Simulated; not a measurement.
**C2H10In2SSi: a spread of methods and bases**

Aim: run C2H10In2SSi under a spread of inputs, and see what each costs and gives.

Method: the settings change from run to run; program: unnamed code, Gaussian basis.

1 further run of the same task is left out (for a known fault of the program).

**1. The relaxed structure**

An earlier PBE0-D4 in a triple-zeta def2 set relaxation fixed the geometry. In takes a core potential in def2 sets; no spin-orbit term is included.

SMILES `C[S][In]([CH3])[SiH2][InH2]`, 16 atoms, charge 0, spin multiplicity 1.

Atoms are counted from 1 here; the program's logs count them from 0.

Bond lengths: C1–S2 1.814 Å, C1–H7 1.094 Å, C1–H8 1.094 Å, C1–H9 1.091 Å, S2–In3 2.407 Å, In3–C4 2.150 Å, In3–Si5 2.576 Å, C4–H10 1.090 Å, C4–H11 1.091 Å, C4–H12 1.091 Å, Si5–In6 2.556 Å, Si5–H13 1.493 Å, Si5–H14 1.493 Å, In6–H15 1.728 Å, In6–H16 1.728 Å. Angles: S2–C1–H7 111.4°, S2–C1–H8 111.4°, S2–C1–H9 107.9°, H7–C1–H8 111.3°, H7–C1–H9 107.3°, H8–C1–H9 107.3°, C1–S2–In3 104.4°, S2–In3–C4 112.1°, S2–In3–Si5 115.5°, C4–In3–Si5 132.4°, In3–C4–H10 110.1°, In3–C4–H11 109.9°, In3–C4–H12 109.6°, H10–C4–H11 109.5°, H10–C4–H12 109.4°, H11–C4–H12 108.4°, In3–Si5–In6 110.9°, In3–Si5–H13 106.7° and more.

**2. PBE-QIDH/def2-TZVPP**

This run has charge +1, multiplicity 2.

File in.yaml:

```yaml
crystal:
  periodic: [false, false, false]
  atoms:
    - {symbol: C, position_ang: [-0.796772, -0.981269, 2.010641]}
    - {symbol: S, position_ang: [0.583159, -1.818594, 1.181752]}
    - {symbol: In, position_ang: [1.021131, -0.469738, -0.763258]}
    - {symbol: C, position_ang: [2.634756, -1.256328, -1.946429]}
    - {symbol: Si, position_ang: [-0.491361, 1.596241, -1.044127]}
    - {symbol: In, position_ang: [-2.187217, 1.751553, 0.862074]}
    - {symbol: H, position_ang: [-1.690118, -0.965942, 1.380190]}
    - {symbol: H, position_ang: [-0.517631, 0.026695, 2.330077]}
    - {symbol: H, position_ang: [-1.042947, -1.549479, 2.908316]}
    - {symbol: H, position_ang: [3.071032, -2.124961, -1.454017]}
    - {symbol: H, position_ang: [3.401102, -0.492215, -2.083888]}
    - {symbol: H, position_ang: [2.259826, -1.547969, -2.928844]}
    - {symbol: H, position_ang: [0.412663, 2.783041, -1.110652]}
    - {symbol: H, position_ang: [-1.139592, 1.474042, -2.383956]}
    - {symbol: H, position_ang: [-3.721101, 0.966571, 0.731107]}
    - {symbol: H, position_ang: [-1.796912, 2.608341, 2.311004]}
basis:
  gaussian: {orbitals: def2-TZVPP}
total_charge: 1
magnetization: {spin_polarized: true, initial_magnetization: 1}
hamiltonian: {xc: {name: PBE-QIDH}}
output: {forces: true}
```

Command:

```bash
dft run in.yaml --threads 2 --pin off --events-out ev --progress --plain --max-ram 32768MiB --backend cuda --devices 0, --max-vram 18GiB
```

Output:

```text
Functional definition: PBE-QIDH
  name "PBE-QIDH"
  cite "Brémond, Sancho-García, Pérez-Jiménez & Adamo, J. Chem. Phys. 141, 031101 (2014) doi:10.1063/1.4890314"
  cite "Perdew, Burke & Ernzerhof, Phys. Rev. Lett. 77, 3865 (1996) doi:10.1103/PhysRevLett.77.3865"
  parameter a = 3^(-1/3)
  parameter c = 1/3
  exchange = (1 - a)*pbe_x + a*exact_x
  correlation = (1 - c)*pbe_c + c*(mp2_os + mp2_ss)
2582 factors; integrals over basis functions are off by at most 9.0e-4 eV
mean field evaluation 1: about -31244.7218 eV, gradient 3.9e1 eV
mean field evaluation 2: about -31244.7230 eV, gradient 3.9e1 eV
mean field evaluation 4: about -31252.6601 eV, gradient 6.0e0 eV
mean field evaluation 8: about -31252.9331 eV, gradient 4.7e-1 eV
mean field evaluation 16: about -31252.9529 eV, gradient 1.4e-2 eV
mean field evaluation 32: about -31252.9529 eV, gradient 1.9e-5 eV
mean field evaluation 64: about -31252.3037 eV, gradient 3.1e0 eV
mean field -31253.01281342 eV, -1148.5270368404 hartree, gradient 1.7e-6 eV, S^2 0.760079; 10 other end points of the search recorded, 0 dependent functions left out
20 core orbitals not correlated: weight in the atoms' cores, before any rotation towards them, 1.000 or more for the frozen orbitals, at most 0.000 for the correlated occupied ones
reference -31253.01283373 eV, -1148.5270375867 hartree; 27, 26 occupied and 339, 340 virtual orbitals, 2582 factors
second order -37.01910180 eV of doubles, -0.00000000 eV of singles
the calculation of the forces begins
Total energy: -31265.35253433 eV, -1148.9805132196 hartree
Atom 0 at    -0.796772    -0.981269     2.010641 Å, force     0.107910    -0.598947     0.494399 eV/Å
Atom 1 at     0.583159    -1.818594     1.181752 Å, force    -0.969935    -0.594868     1.819442 eV/Å
Atom 2 at     1.021131    -0.469738    -0.763258 Å, force     0.668050     1.454151    -2.341609 eV/Å
Atom 3 at     2.634756    -1.256328    -1.946429 Å, force    -0.061340    -0.267495     0.351100 eV/Å
Atom 4 at    -0.491361     1.596241    -1.044127 Å, force    -0.202870     0.261858    -0.016650 eV/Å
Atom 5 at    -2.187217     1.751553     0.862074 Å, force    -0.436768     0.390723     0.127370 eV/Å
Atom 6 at    -1.690118    -0.965942     1.380190 Å, force     0.270274     0.000418    -0.205310 eV/Å
Atom 7 at    -0.517631     0.026695     2.330077 Å, force     0.182319    -0.077558    -0.279029 eV/Å
Atom 8 at    -1.042947    -1.549479     2.908316 Å, force     0.119808     0.027614    -0.177317 eV/Å
Atom 9 at     3.071032    -2.124961    -1.454017 Å, force     0.023037     0.116572    -0.173802 eV/Å
Atom 10 at     3.401102    -0.492215    -2.083888 Å, force    -0.197268    -0.052935     0.112524 eV/Å
Atom 11 at     2.259826    -1.547969    -2.928844 Å, force    -0.045452     0.064617     0.202313 eV/Å
Atom 12 at     0.412663     2.783041    -1.110652 Å, force     0.019858    -0.317871     0.080469 eV/Å
Atom 13 at    -1.139592     1.474042    -2.383956 Å, force     0.174630    -0.190552     0.205922 eV/Å
Atom 14 at    -3.721101     0.966571     0.731107 Å, force     0.296112    -0.003773     0.000413 eV/Å
Atom 15 at    -1.796912     2.608341     2.311004 Å, force     0.051633    -0.211956    -0.200233 eV/Å
Dipole moment:     0.507095    -0.900304     0.315264 e Å
```

It took 50 s on 1 × H100 (card shared with other runs) with 2 threads of AMD EPYC 7R13, shared host; peak host memory 2.9 GiB.

Largest force 2.836 eV/Å, ⟨S²⟩ 0.760.

**3. PBE/def2-TZVPD**

This run has coordinates scaled by 1.12.

File in.yaml:

```yaml
crystal:
  periodic: [false, false, false]
  atoms:
    - {symbol: C, position_ang: [-0.892384, -1.099021, 2.251918]}
    - {symbol: S, position_ang: [0.653138, -2.036825, 1.323562]}
    - {symbol: In, position_ang: [1.143667, -0.526107, -0.854849]}
    - {symbol: C, position_ang: [2.950927, -1.407087, -2.180000]}
    - {symbol: Si, position_ang: [-0.550325, 1.787790, -1.169422]}
    - {symbol: In, position_ang: [-2.449683, 1.961739, 0.965522]}
    - {symbol: H, position_ang: [-1.892932, -1.081855, 1.545813]}
    - {symbol: H, position_ang: [-0.579747, 0.029899, 2.609686]}
    - {symbol: H, position_ang: [-1.168101, -1.735417, 3.257314]}
    - {symbol: H, position_ang: [3.439556, -2.379956, -1.628499]}
    - {symbol: H, position_ang: [3.809235, -0.551281, -2.333955]}
    - {symbol: H, position_ang: [2.531006, -1.733725, -3.280306]}
    - {symbol: H, position_ang: [0.462183, 3.117006, -1.243930]}
    - {symbol: H, position_ang: [-1.276343, 1.650927, -2.670030]}
    - {symbol: H, position_ang: [-4.167633, 1.082559, 0.818839]}
    - {symbol: H, position_ang: [-2.012542, 2.921342, 2.588325]}
basis:
  gaussian: {orbitals: def2-TZVPD}
hamiltonian: {xc: {name: PBE}}
output: {forces: true}
```

Same command.

Output:

```text
Functional definition: PBE
  name "PBE"
  cite "Perdew, Burke & Ernzerhof, Phys. Rev. Lett. 77, 3865 (1996) doi:10.1103/PhysRevLett.77.3865"
  parent pbe
  parameter kappa = 0.804
  parameter beta = 0.06672455060314922
  exchange = pbe_x(kappa = kappa, mu = beta*pi^2/3)
  correlation = pbe_c(beta = beta)
2288 factors; their error is unknown
mean field evaluation 1: about -31268.6387 eV, gradient 7.9e1 eV
mean field evaluation 2: about -31213.2471 eV, gradient 1.4e2 eV
mean field evaluation 4: about -31281.7698 eV, gradient 3.0e1 eV
mean field evaluation 8: about -31284.9594 eV, gradient 8.8e-1 eV
mean field evaluation 16: about -31284.9218 eV, gradient 5.9e-3 eV
mean field -31284.92179720 eV, -1149.6996703654 hartree, gradient 3.7e-5 eV, S^2 0.000000; 0 other end points of the search recorded, 0 dependent functions left out
the calculation of the forces begins
reference -31284.92189763 eV, -1149.6996740563 hartree; 47, 47 occupied and 318, 318 virtual orbitals, 2288 factors
Total energy: -31284.92189763 eV, -1149.6996740563 hartree
Atom 0 at    -0.892384    -1.099021     2.251918 Å, force    -0.653094     0.270036     0.527576 eV/Å
Atom 1 at     0.653138    -2.036825     1.323562 Å, force    -1.568540     1.813573     0.044707 eV/Å
Atom 2 at     1.143667    -0.526107    -0.854849 Å, force     0.208179    -0.434599     0.190822 eV/Å
Atom 3 at     2.950927    -1.407087    -2.180000 Å, force     1.132772    -0.549500    -0.872633 eV/Å
Atom 4 at    -0.550325     1.787790    -1.169422 Å, force     0.153637     0.482073    -0.683550 eV/Å
Atom 5 at    -2.449683     1.961739     0.965522 Å, force    -0.149807    -0.032655     0.215325 eV/Å
Atom 6 at    -1.892932    -1.081855     1.545813 Å, force     2.397744    -0.045008     1.550193 eV/Å
Atom 7 at    -0.579747     0.029899     2.609686 Å, force    -0.649890    -2.626814    -0.919472 eV/Å
Atom 8 at    -1.168101    -1.735417     3.257314 Å, force     0.773896     1.396959    -2.415581 eV/Å
Atom 9 at     3.439556    -2.379956    -1.628499 Å, force    -1.183606     2.291802    -1.252194 eV/Å
Atom 10 at     3.809235    -0.551281    -2.333955 Å, force    -2.033561    -1.957102     0.406458 eV/Å
Atom 11 at     2.531006    -1.733725    -3.280306 Å, force     0.916809     0.770832     2.586316 eV/Å
Atom 12 at     0.462183     3.117006    -1.243930 Å, force    -1.147284    -1.482408     0.051931 eV/Å
Atom 13 at    -1.276343     1.650927    -2.670030 Å, force     0.828585     0.183287     1.672441 eV/Å
Atom 14 at    -4.167633     1.082559     0.818839 Å, force     1.264283     0.622989     0.087008 eV/Å
Atom 15 at    -2.012542     2.921342     2.588325 Å, force    -0.290124    -0.703465    -1.189346 eV/Å
Dipole moment:    -0.017523     0.276491    -0.266573 e Å
```

Wall time 8 s (1 × H100 (card shared with other runs) with 2 threads of AMD EPYC 7R13, shared host).

Largest force 2.896 eV/Å, dipole 1.85 D.

**4. wB97X-V/def2-mTZVP**

Set apart from the defaults: the search for lower states set to full.

File in.yaml:

```yaml
crystal:
  periodic: [false, false, false]
  atoms:
    - {symbol: C, position_ang: [-0.796772, -0.981269, 2.010641]}
    - {symbol: S, position_ang: [0.583159, -1.818594, 1.181752]}
    - {symbol: In, position_ang: [1.021131, -0.469738, -0.763258]}
    - {symbol: C, position_ang: [2.634756, -1.256328, -1.946429]}
    - {symbol: Si, position_ang: [-0.491361, 1.596241, -1.044127]}
    - {symbol: In, position_ang: [-2.187217, 1.751553, 0.862074]}
    - {symbol: H, position_ang: [-1.690118, -0.965942, 1.380190]}
    - {symbol: H, position_ang: [-0.517631, 0.026695, 2.330077]}
    - {symbol: H, position_ang: [-1.042947, -1.549479, 2.908316]}
    - {symbol: H, position_ang: [3.071032, -2.124961, -1.454017]}
    - {symbol: H, position_ang: [3.401102, -0.492215, -2.083888]}
    - {symbol: H, position_ang: [2.259826, -1.547969, -2.928844]}
    - {symbol: H, position_ang: [0.412663, 2.783041, -1.110652]}
    - {symbol: H, position_ang: [-1.139592, 1.474042, -2.383956]}
    - {symbol: H, position_ang: [-3.721101, 0.966571, 0.731107]}
    - {symbol: H, position_ang: [-1.796912, 2.608341, 2.311004]}
basis:
  gaussian: {orbitals: def2-mTZVP}
hamiltonian: {xc: {name: wB97X-V}}
scf: {lower_state_search: full}
output: {forces: true}
```

Command:

```bash
dft run in.yaml --threads 2 --pin off --events-out ev --progress --plain --max-ram 32768MiB --backend cpu
```

Output:

```text
Functional definition: wB97X-V
  name "wB97X-V"
  cite "Mardirossian & Head-Gordon, Phys. Chem. Chem. Phys. 16, 9904 (2014) doi:10.1039/C3CP54374A"
  cite "Becke, J. Chem. Phys. 107, 8554 (1997) doi:10.1063/1.475007"
  cite "Vydrov & Van Voorhis, J. Chem. Phys. 133, 244103 (2010) doi:10.1063/1.3521275"
  parameter omega = 0.3/bohr
  parameter cx = 0.167
  parameter cx1 = 0.603
  parameter cx2 = 1.194
  parameter css0 = 0.556
  parameter css1 = -0.257
  parameter cos0 = 1.219
  parameter cos1 = -1.850
  parameter b = 6.0
  parameter c = 0.01
  exchange = spin_sum(e_x_unif_sr(omega)*poly(b97_u_x, 1 - cx, cx1, cx2)) + cx*exact_x_sr(omega) + exact_x_lr(omega)
  correlation = spin_sum(e_c_pw_same_spin*poly(b97_u_same, css0, css1))
      + integral(e_c_pw_opposite_spin*poly(b97_u_opposite, cos0, cos1)) + vv10(b, c)
1959 factors; integrals over basis functions are off by at most 1.1e-3 eV
576 factors; integrals over basis functions are off by at most 5.5e-6 eV
mean field evaluation 1: about -31288.9642 eV, gradient 4.7e1 eV
mean field evaluation 2: about -31289.0762 eV, gradient 4.6e1 eV
mean field evaluation 4: about -31294.4391 eV, gradient 2.9e0 eV
mean field evaluation 8: about -31294.4866 eV, gradient 3.1e-1 eV
mean field evaluation 16: about -31294.4872 eV, gradient 3.8e-4 eV
mean field -31294.48720534 eV, -1150.0511926311 hartree, gradient 4.5e-5 eV, S^2 0.000000; 0 other end points of the search recorded, 0 dependent functions left out
the calculation of the forces begins
reference -31294.48720160 eV, -1150.0511924935 hartree; 47, 47 occupied and 137, 137 virtual orbitals, 1959 factors
Total energy: -31294.48720160 eV, -1150.0511924935 hartree
Atom 0 at    -0.796772    -0.981269     2.010641 Å, force    -0.163142     0.080827     0.123190 eV/Å
Atom 1 at     0.583159    -1.818594     1.181752 Å, force     0.257082    -0.172024    -0.136967 eV/Å
Atom 2 at     1.021131    -0.469738    -0.763258 Å, force    -0.033272     0.048351    -0.008831 eV/Å
Atom 3 at     2.634756    -1.256328    -1.946429 Å, force    -0.192726     0.107020     0.126644 eV/Å
Atom 4 at    -0.491361     1.596241    -1.044127 Å, force     0.062411    -0.049912    -0.026373 eV/Å
Atom 5 at    -2.187217     1.751553     0.862074 Å, force    -0.004959     0.029455    -0.024588 eV/Å
Atom 6 at    -1.690118    -0.965942     1.380190 Å, force    -0.039921     0.004081     0.015979 eV/Å
Atom 7 at    -0.517631     0.026695     2.330077 Å, force    -0.020860     0.017832     0.030147 eV/Å
Atom 8 at    -1.042947    -1.549479     2.908316 Å, force    -0.027315     0.020337     0.011883 eV/Å
Atom 9 at     3.071032    -2.124961    -1.454017 Å, force     0.065271    -0.041466    -0.036070 eV/Å
Atom 10 at     3.401102    -0.492215    -2.083888 Å, force     0.080522    -0.019652    -0.045985 eV/Å
Atom 11 at     2.259826    -1.547969    -2.928844 Å, force     0.057277    -0.040946    -0.063389 eV/Å
Atom 12 at     0.412663     2.783041    -1.110652 Å, force    -0.038567    -0.015061     0.001650 eV/Å
Atom 13 at    -1.139592     1.474042    -2.383956 Å, force     0.003990     0.020119     0.036498 eV/Å
Atom 14 at    -3.721101     0.966571     0.731107 Å, force    -0.002442     0.006062    -0.001678 eV/Å
Atom 15 at    -1.796912     2.608341     2.311004 Å, force    -0.003350     0.004978    -0.002110 eV/Å
Dipole moment:    -0.025702     0.255706    -0.235272 e Å
```

Wall time 25 s (2 threads of AMD EPYC 7R13, shared host).

Largest force 0.338 eV/Å, dipole 1.67 D.

**5. PBE0-DH/def2-TZVPD**

Set apart from the defaults: coordinates scaled by 1.12, relativity set to scalar, high accuracy.

File in.yaml:

```yaml
crystal:
  periodic: [false, false, false]
  atoms:
    - {symbol: C, position_ang: [-0.892384, -1.099021, 2.251918]}
    - {symbol: S, position_ang: [0.653138, -2.036825, 1.323562]}
    - {symbol: In, position_ang: [1.143667, -0.526107, -0.854849]}
    - {symbol: C, position_ang: [2.950927, -1.407087, -2.180000]}
    - {symbol: Si, position_ang: [-0.550325, 1.787790, -1.169422]}
    - {symbol: In, position_ang: [-2.449683, 1.961739, 0.965522]}
    - {symbol: H, position_ang: [-1.892932, -1.081855, 1.545813]}
    - {symbol: H, position_ang: [-0.579747, 0.029899, 2.609686]}
    - {symbol: H, position_ang: [-1.168101, -1.735417, 3.257314]}
    - {symbol: H, position_ang: [3.439556, -2.379956, -1.628499]}
    - {symbol: H, position_ang: [3.809235, -0.551281, -2.333955]}
    - {symbol: H, position_ang: [2.531006, -1.733725, -3.280306]}
    - {symbol: H, position_ang: [0.462183, 3.117006, -1.243930]}
    - {symbol: H, position_ang: [-1.276343, 1.650927, -2.670030]}
    - {symbol: H, position_ang: [-4.167633, 1.082559, 0.818839]}
    - {symbol: H, position_ang: [-2.012542, 2.921342, 2.588325]}
basis:
  gaussian: {orbitals: def2-TZVPD}
hamiltonian: {xc: {name: PBE0-DH}, pseudopotentials: {relativity: scalar}}
accuracy: high
```

Command:

```bash
dft run in.yaml --threads 2 --pin off --events-out ev --progress --plain --max-ram 32768MiB --backend cuda --devices 0, --max-vram 18GiB
```

Output:

```text
Functional definition: PBE0-DH
  name "PBE0-DH"
  cite "Brémond & Adamo, J. Chem. Phys. 135, 024106 (2011) doi:10.1063/1.3604569"
  cite "Perdew, Burke & Ernzerhof, Phys. Rev. Lett. 77, 3865 (1996) doi:10.1103/PhysRevLett.77.3865"
  parameter a = 1/2
  parameter c = 1/8
  exchange = (1 - a)*pbe_x + a*exact_x
  correlation = (1 - c)*pbe_c + c*(mp2_os + mp2_ss)
6628 factors; integrals over basis functions are off by at most 3.5e-8 eV
mean field evaluation 1: about -31312.0282 eV, gradient 4.4e1 eV
mean field evaluation 2: about -31312.2310 eV, gradient 4.4e1 eV
mean field evaluation 4: about -31317.6330 eV, gradient 5.5e0 eV
mean field evaluation 8: about -31317.7372 eV, gradient 6.5e-1 eV
mean field evaluation 16: about -31317.7387 eV, gradient 4.9e-4 eV
mean field -31317.73869643 eV, -1150.9056691682 hartree, gradient 6.4e-8 eV, S^2 0.000000; 0 other end points of the search recorded, 0 dependent functions left out
20 core orbitals not correlated: weight in the atoms' cores, before any rotation towards them, 1.000 or more for the frozen orbitals, at most 0.000 for the correlated occupied ones
reference -31317.73870110 eV, -1150.9056693397 hartree; 27, 27 occupied and 318, 318 virtual orbitals, 6628 factors
second order -41.46459708 eV of doubles, -0.00000000 eV of singles
Total energy: -31322.92177573 eV, -1151.0961438193 hartree
Relativity: scalar
```

Run time: 23 s. Hardware: 1 × H100 (card shared with other runs) with 2 threads of AMD EPYC 7R13, shared host; peak host memory 4.3 GiB.

**6. CAM-B3LYP/STO-3G**

This run has high accuracy.

File in.yaml:

```yaml
crystal:
  periodic: [false, false, false]
  atoms:
    - {symbol: C, position_ang: [-0.796772, -0.981269, 2.010641]}
    - {symbol: S, position_ang: [0.583159, -1.818594, 1.181752]}
    - {symbol: In, position_ang: [1.021131, -0.469738, -0.763258]}
    - {symbol: C, position_ang: [2.634756, -1.256328, -1.946429]}
    - {symbol: Si, position_ang: [-0.491361, 1.596241, -1.044127]}
    - {symbol: In, position_ang: [-2.187217, 1.751553, 0.862074]}
    - {symbol: H, position_ang: [-1.690118, -0.965942, 1.380190]}
    - {symbol: H, position_ang: [-0.517631, 0.026695, 2.330077]}
    - {symbol: H, position_ang: [-1.042947, -1.549479, 2.908316]}
    - {symbol: H, position_ang: [3.071032, -2.124961, -1.454017]}
    - {symbol: H, position_ang: [3.401102, -0.492215, -2.083888]}
    - {symbol: H, position_ang: [2.259826, -1.547969, -2.928844]}
    - {symbol: H, position_ang: [0.412663, 2.783041, -1.110652]}
    - {symbol: H, position_ang: [-1.139592, 1.474042, -2.383956]}
    - {symbol: H, position_ang: [-3.721101, 0.966571, 0.731107]}
    - {symbol: H, position_ang: [-1.796912, 2.608341, 2.311004]}
basis:
  gaussian: {orbitals: STO-3G}
hamiltonian: {xc: {name: CAM-B3LYP}}
accuracy: high
output: {forces: true}
```

Command:

```bash
dft run in.yaml --threads 2 --pin off --events-out ev --progress --plain --max-ram 32768MiB --backend cpu
```

Output:

```text
Functional definition: CAM-B3LYP
  name "CAM-B3LYP"
  cite "Yanai, Tew & Handy, Chem. Phys. Lett. 393, 51 (2004) doi:10.1016/j.cplett.2004.06.011"
  cite "Iikura, Tsuneda, Yanai & Hirao, J. Chem. Phys. 115, 3540 (2001) doi:10.1063/1.1383587"
  cite "Becke, Phys. Rev. A 38, 3098 (1988) doi:10.1103/PhysRevA.38.3098"
  cite "Lee, Yang & Parr, Phys. Rev. B 37, 785 (1988) doi:10.1103/PhysRevB.37.785"
  cite "Vosko, Wilk & Nusair, Can. J. Phys. 58, 1200 (1980) doi:10.1139/p80-159"
  parameter alpha = 0.19
  parameter beta = 0.46
  parameter omega = 0.33/bohr
  parameter ac = 0.81
  # Exact exchange under (alpha + beta erf(omega r))/r, Becke's under what is left of 1/r.
  exchange = (1 - alpha - beta)*b88_x + beta*b88_x_sr(omega) + alpha*exact_x + beta*exact_x_lr(omega)
  correlation = (1 - ac)*vwn5_c + ac*lyp_c
1911 factors; integrals over basis functions are off by at most 2.5e-8 eV
474 factors; integrals over basis functions are off by at most 1.4e-9 eV
mean field evaluation 1: about -330106.4037 eV, gradient 1.9e1 eV
mean field evaluation 2: about -330107.5010 eV, gradient 1.4e1 eV
mean field evaluation 4: about -330108.2407 eV, gradient 4.4e-1 eV
mean field evaluation 8: about -330108.1028 eV, gradient 8.6e-3 eV
mean field evaluation 16: about -330108.1028 eV, gradient 3.9e-6 eV
mean field -330108.10279979 eV, -12131.2490225836 hartree, gradient 3.7e-8 eV, S^2 0.000000; 0 other end points of the search recorded, 0 dependent functions left out
the calculation of the forces begins
reference -330108.10282409 eV, -12131.2490234767 hartree; 75, 75 occupied and 17, 17 virtual orbitals, 1911 factors
Total energy: -330108.10282409 eV, -12131.2490234767 hartree
Atom 0 at    -0.796772    -0.981269     2.010641 Å, force     0.474132    -0.289155    -0.273183 eV/Å
Atom 1 at     0.583159    -1.818594     1.181752 Å, force     0.630155     0.672868    -1.477664 eV/Å
Atom 2 at     1.021131    -0.469738    -0.763258 Å, force     0.198660    -0.526525     0.292340 eV/Å
Atom 3 at     2.634756    -1.256328    -1.946429 Å, force    -1.915235     0.949907     1.373089 eV/Å
Atom 4 at    -0.491361     1.596241    -1.044127 Å, force     0.160862    -0.344503     0.155372 eV/Å
Atom 5 at    -2.187217     1.751553     0.862074 Å, force    -0.735344     0.028513     0.866518 eV/Å
Atom 6 at    -1.690118    -0.965942     1.380190 Å, force    -0.366405     0.226296    -0.061324 eV/Å
Atom 7 at    -0.517631     0.026695     2.330077 Å, force    -0.177914     0.381490     0.090082 eV/Å
Atom 8 at    -1.042947    -1.549479     2.908316 Å, force    -0.168611    -0.062566     0.272508 eV/Å
Atom 9 at     3.071032    -2.124961    -1.454017 Å, force     0.229517    -0.117394    -0.154093 eV/Å
Atom 10 at     3.401102    -0.492215    -2.083888 Å, force     0.192408    -0.091738    -0.104971 eV/Å
Atom 11 at     2.259826    -1.547969    -2.928844 Å, force     0.166950    -0.109540    -0.122404 eV/Å
Atom 12 at     0.412663     2.783041    -1.110652 Å, force    -0.785182    -0.873723    -0.043234 eV/Å
Atom 13 at    -1.139592     1.474042    -2.383956 Å, force     0.522492     0.227906     1.028939 eV/Å
Atom 14 at    -3.721101     0.966571     0.731107 Å, force     2.081403     1.068942     0.142137 eV/Å
Atom 15 at    -1.796912     2.608341     2.311004 Å, force    -0.507889    -1.140776    -1.984113 eV/Å
Dipole moment:    -0.049458     0.109928    -0.053253 e Å
```

Wall time 13 s (2 threads of AMD EPYC 7R13, shared host).

Largest force 2.541 eV/Å, dipole 0.63 D.

(Continued in part 2 of 2.)
